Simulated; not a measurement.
# Al3Cu: a test of stability by relaxation and further scans, part 2 of 3

This session takes Al3Cu and sets out to break the symmetry and see whether a relaxation comes back.

DFT r2SCAN, scalar-relativistic, plane waves, PAW. Earlier steps stand in the parts before.

**5. Relaxing from there**

input.yaml

```yaml
crystal:
  lattice:
    - [2.8964990833, 0.0572625966, 0.2838239793]
    - [0.0572625966, 2.6767392798, -0.1293968304]
    - [0.7768287784, -0.354160286, 7.5215859275]
  atoms:
    - { symbol: Al, position: [-0.0051743073, 0.0037022911, 0.4999126146] }
    - { symbol: Al, position: [0.5017045088, 0.4988744515, 0.2223148688] }
    - { symbol: Al, position: [0.5037110512, 0.4938653729, 0.7779414885] }
    - { symbol: Cu, position: [-0.0002412527, 0.0035578845, -0.000168972] }
basis:
  ecutwfc: 500
kpoints:
  mp_grid: { grid: [12, 12, 6] }
hamiltonian:
  xc: r2scan
scf:
  occupations: { method: gaussian, width: 0.15 }
output:
  forces: true
  stress: true
  eigenvalues: true
relax:
  adjacent_minimum: "off"
  f_tol: 0.01
  max_steps: 80
  cell: { stress_tol: 0.1 }
```

The run is started by

```console
dft run input.yaml --threads 2 --pin off --max-ram 5120MiB --backend cpu --events-out ev --progress --plain --runs-dir out
```

What it wrote:

```text
Warning: RAYON_NUM_THREADS=2 ignored (pool sized by the plan → 2); use --threads N
Engine: dft, x86_64-unknown-linux-gnu
Pseudopotentials: kind: paw
Pseudopotential: Al, paw, valence charge 3, recommended cutoff 500 eV (meta_gga), Al.paw
Pseudopotential: Cu, paw, valence charge 19, recommended cutoff 500 eV (meta_gga), Cu.paw
Functional definition: r2SCAN
  parameter k0 = 0.174
  parameter k1 = 0.065
  parameter a1 = 4.9479
  exchange = r2scan_x(k0 = k0, k1 = k1, a1 = a1)
  correlation = r2scan_c
Crystal: 4 atoms, lattice volume = 57.557 Å³
Basis set: ecut = 500 eV, 1451 PW (Γ), exchange–correlation on 96×80×240 points (64 copies of the dense FFT grid, shifted against one another)
Bands: 18, of which v1, the nominal top of the filled ones, is band 14 counted from 1 (13 counted from 0)
Symmetry: 1 space group operations
Space group: P1 (ITA 1), of the structure as read, at distance tolerance 3.9e-5 Å
k-points: 436 of 864 (time reversal used)
Non-local potential: Al, projectors of the file, l = 0: 2, l = 1: 2, l = 2: 1
Non-local potential: Cu, projectors of the file, l = 0: 3, l = 1: 2, l = 2: 3, l = 3: 1
PAW form: soft (Blöchl's): semilocal exchange-correlation on the pseudo side does not see the compensation charge
PAW frozen core: Al, regenerated for the run's functional (the file was generated under x = pbe(κ = 0.804, μ = 0.2195149727645171), c = pbe(β = 0.06672455060314922))
PAW frozen core: Cu, regenerated for the run's functional (the file was generated under x = pbe(κ = 0.804, μ = 0.2195149727645171), c = pbe(β = 0.06672455060314922))
PAW one-centre angular grid: Al, 302 points (default); XC on 160 Gauss nodes
PAW one-centre angular grid: Cu, 590 points (default); XC on 160 Gauss nodes
Initial density: superposition of atomic densities (neutral atoms: chi_scale 0, normalization atom), corrected by the library's trained network
Initial wavefunctions: pseudopotential atomic-orbital guess
Functional: x = r2scan, c = r2scan; τ floored in thin density (d = 2e-4 eV/Å³)
SCF iter   1: F=—  HF=-8252.191174 eV  |F-HF|=—  |Δ(HF+E_count)|=         —  Δρ=2.14e-2  dr2=2.37e-1  dr2_τ=1.88e-2  ethr=1.77e-3  ⟨swp⟩=5.8  Hψ=41780  notcnv=0
preconditioner: auto → Kerker (q_TF=auto, 2.420 Å⁻¹)  [metal: Δε(μ)=0.013 eV  Ē_g=7.990 eV  σ=0.150 eV  W_gap=0.05  n_scr=10 (ndim 8)  ℏωp=21.9 eV  f_vac=0.000  D(μ)=1.26/eV (n_scr^D=4)]
SCF iter   2: F=—  HF=-8252.217163 eV  |F-HF|=—  |Δ(HF+E_count)|=   2.60e-2  Δρ=1.66e-2  dr2=8.26e-2  dr2_τ=9.99e-4  ethr=8.47e-4  ⟨swp⟩=2.0  Hψ=16468  notcnv=0  defer=82
SCF iter   3: F=—  HF=-8252.191311 eV  |F-HF|=—  |Δ(HF+E_count)|=   2.59e-2  Δρ=4.79e-3  dr2=2.24e-2  dr2_τ=4.36e-5  ethr=2.95e-4  ⟨swp⟩=2.1  Hψ=13104  notcnv=0  defer=82
SCF iter   4: F=—  HF=-8252.187723 eV  |F-HF|=—  |Δ(HF+E_count)|=   3.59e-3  Δρ=1.27e-3  dr2=9.55e-4  dr2_τ=8.87e-6  ethr=7.99e-5  ⟨swp⟩=1.0  Hψ=11286  notcnv=0  defer=80
SCF iter   5: F=—  HF=-8252.187861 eV  |F-HF|=—  |Δ(HF+E_count)|=   1.38e-4  Δρ=5.73e-4  dr2=4.11e-4  dr2_τ=1.10e-6  ethr=3.41e-6  ⟨swp⟩=2.0  Hψ=10386  notcnv=0  defer=80
SCF iter   6: F=—  HF=-8252.187797 eV  |F-HF|=—  |Δ(HF+E_count)|=   6.48e-5  Δρ=2.84e-4  dr2=5.35e-5  dr2_τ=1.60e-7  ethr=1.47e-6  ⟨swp⟩=1.2  Hψ=7887  notcnv=0  defer=80
SCF iter   7: F=—  HF=-8252.187798 eV  |F-HF|=—  |Δ(HF+E_count)|=   1.85e-6  Δρ=5.07e-5  dr2=1.42e-6  dr2_τ=8.16e-9  ethr=1.91e-7  ⟨swp⟩=1.6  Hψ=8884  notcnv=0  defer=80
SCF iter   8: F=—  HF=-8252.187798 eV  |F-HF|=—  |Δ(HF+E_count)|=   7.06e-8  Δρ=1.86e-5  dr2=1.94e-7  dr2_τ=6.26e-10  ethr=5.09e-9  ⟨swp⟩=2.4  Hψ=11828  notcnv=0  defer=80
SCF iter   9: F=-8252.187798 eV  HF=-8252.187798 eV  |F-HF|=2.91e-9  |Δ(HF+E_count)|=   1.14e-8  Δρ=2.86e-6  dr2=5.84e-9  dr2_τ=1.60e-11  ethr=3.57e-10  ⟨swp⟩=4.8  Hψ=27196  notcnv=0
SCF 1 converged in 9 iterations: F = -8252.187798 eV  dr2 = 5.84e-9
relax step   1: F+E_penalty+E_count = -8252.18779837 eV  Δ(F+E_penalty+E_count) = +0.000e0 eV  max|allowed force component| = 5.022e-1 eV/Å  Δτ_max = 0.0000 Å  P = +8.412 GPa  Ω = 57.557 Å³  (9 SCF iters, dr2 threshold 1.00e-7 eV, accepted)
Crystal: 4 atoms, lattice volume = 58.504 Å³
Basis set: ecut = 500 eV, 1487 PW (Γ), exchange–correlation on 96×80×240 points (64 copies of the dense FFT grid, shifted against one another)
Initial density: handed on by an earlier stage of this run
Initial wavefunctions: those handed on with the density
iter 1 solved again at ethr=1.89e-4 eV; its pass at ethr=3.10e-3 eV (dr2=5.30e-2 eV) is discarded
SCF iter   1: F=—  HF=-8252.499378 eV  |F-HF|=—  |Δ(HF+E_count)|=         —  Δρ=8.32e-3  dr2=5.31e-2  dr2_τ=4.13e-2  ethr=1.89e-4  ⟨swp⟩=1.0  Hψ=53839  notcnv=0
preconditioner: auto → Kerker (q_TF=auto, 2.413 Å⁻¹)  [metal: Δε(μ)=0.016 eV  Ē_g=7.787 eV  σ=0.150 eV  W_gap=0.06  n_scr=12 (ndim 8)  ℏωp=21.7 eV  f_vac=0.000  D(μ)=1.29/eV (n_scr^D=4)]
SCF iter   2: F=—  HF=-8252.540469 eV  |F-HF|=—  |Δ(HF+E_count)|=   4.11e-2  Δρ=6.60e-3  dr2=1.86e-2  dr2_τ=1.08e-4  ethr=1.89e-4  ⟨swp⟩=2.3  Hψ=13952  notcnv=0
SCF iter   3: F=—  HF=-8252.538272 eV  |F-HF|=—  |Δ(HF+E_count)|=   2.20e-3  Δρ=4.60e-3  dr2=1.70e-2  dr2_τ=6.13e-5  ethr=6.64e-5  ⟨swp⟩=2.2  Hψ=12747  notcnv=0
SCF iter   4: F=—  HF=-8252.535736 eV  |F-HF|=—  |Δ(HF+E_count)|=   2.54e-3  Δρ=8.75e-4  dr2=4.83e-4  dr2_τ=1.08e-5  ethr=6.09e-5  ⟨swp⟩=1.1  Hψ=11327  notcnv=0
SCF iter   5: F=—  HF=-8252.535705 eV  |F-HF|=—  |Δ(HF+E_count)|=   3.03e-5  Δρ=6.43e-4  dr2=1.65e-4  dr2_τ=5.25e-7  ethr=1.73e-6  ⟨swp⟩=2.2  Hψ=12721  notcnv=0
SCF iter   6: F=—  HF=-8252.535680 eV  |F-HF|=—  |Δ(HF+E_count)|=   2.54e-5  Δρ=1.28e-4  dr2=6.14e-6  dr2_τ=2.82e-8  ethr=5.90e-7  ⟨swp⟩=2.2  Hψ=10756  notcnv=0
SCF iter   7: F=—  HF=-8252.535683 eV  |F-HF|=—  |Δ(HF+E_count)|=   3.10e-6  Δρ=9.20e-5  dr2=4.07e-6  dr2_τ=1.32e-8  ethr=2.19e-8  ⟨swp⟩=2.4  Hψ=12304  notcnv=0
SCF iter   8: F=-8252.535683 eV  HF=-8252.535683 eV  |F-HF|=5.32e-8  |Δ(HF+E_count)|=   9.09e-8  Δρ=9.80e-6  dr2=6.32e-8  dr2_τ=9.60e-10  ethr=1.43e-9  ⟨swp⟩=4.1  Hψ=36042  notcnv=0
SCF 2 converged in 8 iterations: F = -8252.535683 eV  dr2 = 6.32e-8
relax step   2: F+E_penalty+E_count = -8252.53568279 eV  Δ(F+E_penalty+E_count) = -3.479e-1 eV  max|allowed force component| = 3.951e-1 eV/Å  Δτ_max = 0.0218 Å  P = +3.156 GPa  Ω = 58.504 Å³  energy of the carried Pulay correction = -1.374e-4 eV  (8 SCF iters, dr2 threshold 4.00e-7 eV, accepted)
Crystal: 4 atoms, lattice volume = 57.723 Å³
Basis set: ecut = 500 eV, 1459 PW (Γ), exchange–correlation on 96×80×240 points (64 copies of the dense FFT grid, shifted against one another)
iter 1 solved again at ethr=1.92e-4 eV; its pass at ethr=3.10e-3 eV (dr2=5.39e-2 eV) is discarded
SCF iter   1: F=—  HF=-8252.712428 eV  |F-HF|=—  |Δ(HF+E_count)|=         —  Δρ=8.02e-3  dr2=5.40e-2  dr2_τ=5.16e-2  ethr=1.92e-4  ⟨swp⟩=2.0  Hψ=56381  notcnv=0
preconditioner: auto → Kerker (q_TF=auto, 2.418 Å⁻¹)  [metal: Δε(μ)=0.017 eV  Ē_g=7.713 eV  σ=0.150 eV  W_gap=0.06  n_scr=12 (ndim 8)  ℏωp=21.9 eV  f_vac=0.000  D(μ)=1.21/eV (n_scr^D=4)]
SCF iter   2: F=—  HF=-8252.767668 eV  |F-HF|=—  |Δ(HF+E_count)|=   5.52e-2  Δρ=6.29e-3  dr2=1.63e-2  dr2_τ=1.13e-4  ethr=1.92e-4  ⟨swp⟩=2.4  Hψ=14272  notcnv=0
SCF iter   3: F=—  HF=-8252.765955 eV  |F-HF|=—  |Δ(HF+E_count)|=   1.71e-3  Δρ=4.64e-3  dr2=1.79e-2  dr2_τ=7.12e-5  ethr=5.83e-5  ⟨swp⟩=2.8  Hψ=15597  notcnv=0
SCF iter   4: F=—  HF=-8252.763533 eV  |F-HF|=—  |Δ(HF+E_count)|=   2.42e-3  Δρ=8.57e-4  dr2=4.71e-4  dr2_τ=1.09e-5  ethr=5.83e-5  ⟨swp⟩=1.1  Hψ=11389  notcnv=0
SCF iter   5: F=—  HF=-8252.763547 eV  |F-HF|=—  |Δ(HF+E_count)|=   1.32e-5  Δρ=6.50e-4  dr2=1.44e-4  dr2_τ=7.80e-7  ethr=1.68e-6  ⟨swp⟩=2.0  Hψ=11100  notcnv=0
SCF iter   6: F=—  HF=-8252.763533 eV  |F-HF|=—  |Δ(HF+E_count)|=   1.36e-5  Δρ=8.36e-5  dr2=1.37e-6  dr2_τ=1.33e-7  ethr=5.14e-7  ⟨swp⟩=2.3  Hψ=13668  notcnv=0
SCF iter   7: F=—  HF=-8252.763538 eV  |F-HF|=—  |Δ(HF+E_count)|=   5.16e-6  Δρ=7.23e-5  dr2=2.15e-6  dr2_τ=8.45e-9  ethr=1.43e-9  ⟨swp⟩=7.9  Hψ=49640  notcnv=0
SCF iter   8: F=-8252.763539 eV  HF=-8252.763539 eV  |F-HF|=4.01e-8  |Δ(HF+E_count)|=   7.66e-7  Δρ=1.56e-5  dr2=1.41e-7  dr2_τ=1.78e-9  ethr=1.43e-9  ⟨swp⟩=4.2  Hψ=37610  notcnv=0
SCF 3 converged in 8 iterations: F = -8252.763539 eV  dr2 = 1.41e-7
relax step   3: F+E_penalty+E_count = -8252.76353895 eV  Δ(F+E_penalty+E_count) = -2.279e-1 eV  max|allowed force component| = 1.059e-1 eV/Å  Δτ_max = 0.0291 Å  P = +2.029 GPa  Ω = 57.723 Å³  energy of the carried Pulay correction = -2.421e-5 eV  (8 SCF iters, dr2 threshold 4.00e-7 eV, accepted)
[... 13 lines left out ...]
relax step   4: F+E_penalty+E_count = -8252.83340212 eV  Δ(F+E_penalty+E_count) = -6.986e-2 eV  max|allowed force component| = 3.093e-2 eV/Å  Δτ_max = 0.0418 Å  P = +0.174 GPa  Ω = 58.323 Å³  energy of the carried Pulay correction = -1.114e-4 eV  (8 SCF iters, dr2 threshold 4.00e-7 eV, accepted)
[... 11 lines left out ...]
relax step   5: F+E_penalty+E_count = -8252.83570707 eV  Δ(F+E_penalty+E_count) = -2.305e-3 eV  max|allowed force component| = 1.201e-2 eV/Å  Δτ_max = 0.0142 Å  P = -0.388 GPa  Ω = 58.645 Å³  energy of the carried Pulay correction = -1.578e-4 eV  (7 SCF iters, dr2 threshold 4.00e-7 eV, accepted)
[... 11 lines left out ...]
relax step   6: F+E_penalty+E_count = -8252.83664050 eV  Δ(F+E_penalty+E_count) = -9.334e-4 eV  max|allowed force component| = 1.713e-3 eV/Å  Δτ_max = 0.0023 Å  P = +0.053 GPa  Ω = 58.406 Å³  energy of the carried Pulay correction = -1.234e-4 eV  (6 SCF iters, dr2 threshold 4.00e-7 eV, accepted)
[... 10 lines left out ...]
relax step   7: F+E_penalty+E_count = -8252.83667006 eV  Δ(F+E_penalty+E_count) = -2.956e-5 eV  max|allowed force component| = 7.954e-4 eV/Å  Δτ_max = 0.0012 Å  P = -0.003 GPa  Ω = 58.438 Å³  energy of the carried Pulay correction = -1.280e-4 eV  (6 SCF iters, dr2 threshold 7.29e-8 eV, accepted)
Basis set: ecut = 500 eV, 1463 PW (Γ), exchange–correlation on 96×96×240 points (64 copies of the dense FFT grid, shifted against one another)
Initial wavefunctions: pseudopotential atomic-orbital guess (no wavefunctions were taken with the density)
iter 1 solved again at ethr=6.83e-8 eV; its pass at ethr=3.10e-3 eV (dr2=1.91e-5 eV) is discarded
SCF iter   1: F=—  HF=-8252.837523 eV  |F-HF|=—  |Δ(HF+E_count)|=         —  Δρ=3.39e-4  dr2=3.27e-6  dr2_τ=8.95e-6  ethr=6.83e-8  ⟨swp⟩=2.9  Hψ=61486  notcnv=0
preconditioner: auto → Kerker (q_TF=auto, 2.413 Å⁻¹)  [metal: Δε(μ)=0.009 eV  Ē_g=7.704 eV  σ=0.150 eV  W_gap=0.03  n_scr=12 (ndim 8)  ℏωp=21.7 eV  f_vac=0.000  D(μ)=1.37/eV (n_scr^D=4)]
SCF iter   2: F=—  HF=-8252.837656 eV  |F-HF|=—  |Δ(HF+E_count)|=   1.33e-4  Δρ=2.04e-4  dr2=6.60e-6  dr2_τ=3.62e-6  ethr=1.17e-8  ⟨swp⟩=2.0  Hψ=13793  notcnv=0
SCF iter   3: F=—  HF=-8252.837694 eV  |F-HF|=—  |Δ(HF+E_count)|=   3.86e-5  Δρ=1.22e-4  dr2=3.55e-6  dr2_τ=4.85e-7  ethr=1.17e-8  ⟨swp⟩=2.0  Hψ=13979  notcnv=0
SCF iter   4: F=—  HF=-8252.837698 eV  |F-HF|=—  |Δ(HF+E_count)|=   3.75e-6  Δρ=1.13e-5  dr2=7.18e-8  dr2_τ=2.02e-9  ethr=1.17e-8  ⟨swp⟩=2.3  Hψ=12908  notcnv=0
SCF iter   5: F=—  HF=-8252.837702 eV  |F-HF|=—  |Δ(HF+E_count)|=   3.57e-6  Δρ=9.42e-6  dr2=1.90e-8  dr2_τ=4.54e-9  ethr=2.57e-10  ⟨swp⟩=2.2  Hψ=12090  notcnv=0
SCF iter   6: F=—  HF=-8252.837702 eV  |F-HF|=—  |Δ(HF+E_count)|=   4.96e-8  Δρ=2.01e-6  dr2=1.37e-9  dr2_τ=2.42e-10  ethr=6.78e-11  ⟨swp⟩=2.0  Hψ=11462  notcnv=0
SCF iter   7: F=—  HF=-8252.837702 eV  |F-HF|=—  |Δ(HF+E_count)|=   3.74e-9  Δρ=1.23e-6  dr2=7.72e-10  dr2_τ=8.66e-12  ethr=4.89e-12  ⟨swp⟩=2.0  Hψ=11864  notcnv=0
SCF iter   8: F=-8252.837702 eV  HF=-8252.837702 eV  |F-HF|=1.27e-11  |Δ(HF+E_count)|=  5.28e-11  Δρ=1.21e-7  dr2=1.78e-11  dr2_τ=5.95e-13  ethr=1.00e-12  ⟨swp⟩=2.9  Hψ=28354  notcnv=0
SCF 8 converged in 8 iterations: F = -8252.837702 eV  dr2 = 1.78e-11
relax step   8: F+E_penalty+E_count = -8252.83770187 eV  Δ(F+E_penalty+E_count) = -1.032e-3 eV  max|allowed force component| = 7.867e-4 eV/Å  Δτ_max = 0.0000 Å  P = +0.013 GPa  Ω = 58.438 Å³  stress off target by 7.45e-2 GPa  SCF on the basis re-selected at this cell (its energy is not comparable with the rows above)  (8 SCF iters)
basis re-selected at this cell: Δ(F+E_penalty+E_count) = -1.032e-3 eV, ΔP = +0.016 GPa vs the last step (what re-selecting the basis moved, of the pressure what is left beyond the Pulay correction that the steps carried, after the strain that the cell walked since its last selection, with what the two solves' SCF thresholds leave and, on support functions, any second-order correction that the steps lacked; it is no measure of the basis error at this ecutwfc). The dense FFT grid was sized anew with the basis: this SCF ran on 24×24×60 points, the steps before it on 24×20×60, so part of this shift can come from that change (see relax.cell in the input reference). This SCF's stress stands 7.45e-2 GPa from its target on what of the cell is left free (relax.cell.stress_tol is 1.00e-1 GPa) and its largest allowed force component is 7.87e-4 eV/Å (relax.f_tol is 1.00e-2 eV/Å): within both
SCF converged after 8 iterations
Free energy (F): -8252.837702 eV
Harris-Foulkes:  -8252.837702 eV  (|F-HF|=1.27e-11)
Internal energy: -8252.822277 eV  (E = F + TS)
E sigma→0 (E₀):  -8252.829989 eV
Entropy (-TS):   -0.015425 eV (-3.856 meV/atom)
Fermi energy:    10.299269 eV
--- Per-component energies (eV) ---
  E_band       = -476.098392
  E_kinetic    = 370.754947
  E_local      = -7537.156009  (includes V_loc(G=0)·N_el)
  E_nonlocal   = 420.427435
  E_hartree    = 3486.637122
  E_xc         = -195.445454
  E_vxc        = -220.822343  (∫ρ·V_xc dr)
  E_paw        = -3094.404825  (= ΣΔE_a)
  E_vpaw       = -495.694173  (= ΣTr[D̂ρ^β])
  E_aug_tail   = 0.000145  (compensation charges beyond the density's cutoff)
  E_vtau       = 13.117512  (kinetic-family band-sum trace: ∫τ·v_τ [+ j·A + Jᵃ·Aᵃ] dr)
  E_ewald      = -1703.154206
  E_core_change = -0.481432  (= ΣΔE_core)
  E_smearing   = -0.015425  (= −TS)
  E_closure    = 0.000000  (closes the sum)
  Σ components = -8252.837702   (vs F -8252.837702, Δ=0.00e0)
--- Forces (eV/Å), atoms counted from 1 ---
  atom   1  Al     0.00020162     0.00003417     0.00008932
  atom   2  Al    -0.00078670     0.00044300    -0.00041074
  atom   3  Al     0.00051654    -0.00010119     0.00033489
  atom   4  Cu     0.00006855    -0.00037596    -0.00001346
  max |Σ_I F_I| component: 1.93e-8 eV/Å
--- Stress (GPa, compression-positive) ---
       -0.001106      -0.007198      -0.040744
       -0.007198       0.007581       0.031785
       -0.040744       0.031785       0.033268
  P = ⅓ Tr σ = 0.0132 GPa (0.132 kbar)
--- Band table (eV; the first three rows and the last of 436) ---
  k-point 0: bands = ["-107.2246", "-63.0774", "-62.9999", "-62.9997", "-1.6025", "0.9590", "1.2939", "5.6462", "5.7160", "6.5696", "6.6086", "6.9852", "8.3746", "10.9279", "16.9302", "17.1487", "17.6847", "18.5933"]
  k-point 1: bands = ["-107.2246", "-63.0774", "-62.9999", "-62.9997", "-1.5261", "0.2935", "2.0877", "5.6216", "5.6500", "6.5695", "6.6086", "6.9852", "7.7172", "11.7992", "16.9293", "17.2224", "17.7577", "18.5631"]
  k-point 2: bands = ["-107.2246", "-63.0774", "-62.9999", "-62.9997", "-1.2983", "-0.3748", "3.1263", "5.1965", "5.6475", "6.5695", "6.6086", "6.8889", "6.9852", "13.4094", "16.9275", "17.4417", "17.6855", "17.9748"]
  k-point 435: bands = ["-107.2219", "-63.0737", "-63.0216", "-63.0176", "4.7319", "5.4433", "5.4590", "6.3068", "7.3630", "8.3014", "8.3651", "8.4847", "8.5131", "9.7622", "9.7760", "10.9183", "12.2614", "13.7278"]
--- Relaxed structure (7 steps of the walk, 7 accepted, 1 SCFs on fresh bases) ---
  F+E_penalty+E_count = -8252.83770187 eV   max|allowed force component| = 7.867e-4 eV/Å   (the final SCF, on the basis selected at the relaxed cell)
  cell:  # Å, volume = 58.4385 Å³
    - [2.796236884424804, -0.0002626307619851831, -0.0008262695968911937]
    - [0.0005892489454703553, 2.7598724988583987, -0.0007769509096245408]
    - [0.005836733070927136, -0.001235778642097063, 7.572440199955591]
  atoms:
    - { symbol: Al, position: [-3.9197528302134825e-5, -2.6802088917708325e-5, 0.4999984026023406] }
    - { symbol: Al, position: [0.5000032277266083, 0.500057575844592, 0.22269411907705627] }
    - { symbol: Al, position: [0.500022944948043, 0.49993337076049404, 0.7773068769648822] }
    - { symbol: Cu, position: [1.3024853650695622e-5, 3.5855483831921476e-5, 6.012557211048677e-7] }
```

Wall time 14 min (2 threads of Intel Xeon at 2.50GHz (Skylake/Cascade Lake), shared host); peak memory 1 GiB.

The steps of the relaxation:

```
step  E - E(step 1) (eV/cell)  largest force component (eV/Å)  pressure (GPa)  volume (Å³)
   1                   0.0000                          0.5022            8.41        57.56
   2                  -0.3479                          0.3951            3.16        58.50
   3                  -0.5757                          0.1059            2.03        57.72
   4                  -0.6456                          0.0309            0.17        58.32
   5                  -0.6479                          0.0120           -0.39        58.65
   6                  -0.6488                          0.0017            0.05        58.41
   7                  -0.6489                          0.0008            0.00        58.44
   8                  -0.6499                          0.0008            0.01        58.44
```

Step 1 is the start. Step 8 repeats the geometry before it on a plane-wave basis chosen anew for that cell, so its energy need not be comparable with the rows above.

|  | before | after | change |
| --- | --- | --- | --- |
| a (Å) | 2.911 | 2.796 | -3.9 % |
| b (Å) | 2.680 | 2.760 | +3.0 % |
| c (Å) | 7.570 | 7.572 | 0.0 % |
| α (°) | 95.31 | 90.03 | -5.5 % |
| β (°) | 78.58 | 89.97 | +14.5 % |
| γ (°) | 87.93 | 89.99 | +2.4 % |
| volume (Å³/atom) | 14.39 | 14.61 | +1.5 % |
| shortest distance (Å) | 2.276 | 2.588 | +13.7 % |
| space group (0.01 Å) | P1 | Pmmm | changed |

(Continued in part 3 of 3.)
